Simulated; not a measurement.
Runs of the program on MgSb2. It takes space group Amm2 (No. 38, orthorhombic). The conventional cell has a = 5.432 Å, b = 3.304 Å, c = 17.201 Å, α = 90.00°, β = 90.00°, γ = 90.00°. Sb (site symmetry mm2) has 4 Mg at 3.17 to 3.35 Å and 8 Sb at 3.29 to 3.45 Å as nearest neighbours. Sb (site symmetry mm2) has 6 Sb at 3.18 to 3.33 Å and 6 Mg at 3.30 to 3.44 Å as nearest neighbours. Around Sb (site symmetry mm2) lie 4 Mg at 3.27 Å and 8 Sb at 3.30 to 3.45 Å. Sb (site symmetry mm2) has 10 Sb at 3.18 to 3.42 Å and 2 Mg at 3.28 Å as nearest neighbours. Mg (site symmetry mm2) is surrounded by 8 Sb at 3.27 to 3.44 Å and 4 Mg at 3.30 to 3.41 Å. Mg (site symmetry mm2) has 8 Sb at 3.17 to 3.30 Å and 4 Mg at 3.30 to 3.41 Å as nearest neighbours. The cell comes from a database or a generator and needn't be the stable form of this composition.

```tsv
level	spin	cell	k mesh	smearing	gap on the mesh (eV)	pressure (GPa)	largest force (eV/Å)
PBE	off	another cell of the same crystal, with 6 atoms	8 × 8 × 5	gaussian 0.1 eV	none	0.5	0.21
PBE	off	as given	5 × 8 × 8	gaussian 0.1 eV	none	0.5	0.21
RPBE	off	another cell of the same crystal, with 6 atoms	8 × 8 × 5	gaussian 0.05 eV	none	1.8	0.22
RPBE	off	as given	5 × 8 × 8	gaussian 0.05 eV	none	1.8	0.22
LDA	SOC, no magnetisation	as given	4 × 6 × 6	tetrahedron	none	(a)	0.16
```

Alike in all rows: task single point; potentials or basis built-in PAW; cutoff (eV) 420.

**Question.** Fill in the values left out.

**Answer.** (a) -2.9.

Caveats: the PAW data sets come from PBE, with cores solved anew for the run's functional, which leaves a small shift of forces and pressure (some runs); with tetrahedron occupations forces and stress needn't match the slope of the energy (some runs).

A k mesh can miss the band edges, and rows without SOC leave out spin-orbit coupling on Sb.

A gap of «none» marks a metal or a gap under the smearing width.

Wall time of the runs with 6 atoms in the input: RPBE single point (2 runs), 31 to 42 s each; PBE single point (2 runs), 31 to 50 s each; LDA single point with spin-orbit coupling, 2.1 min. They ran on one thread of Intel Xeon at 2.3 GHz. Launch command: `dft run input.yaml --threads 1 --pin off --max-ram 3584MiB --backend cpu --events-out ev --progress --plain --runs-dir out`. Each time covers all that its run computed. The hosts were shared, and the program was a development build.
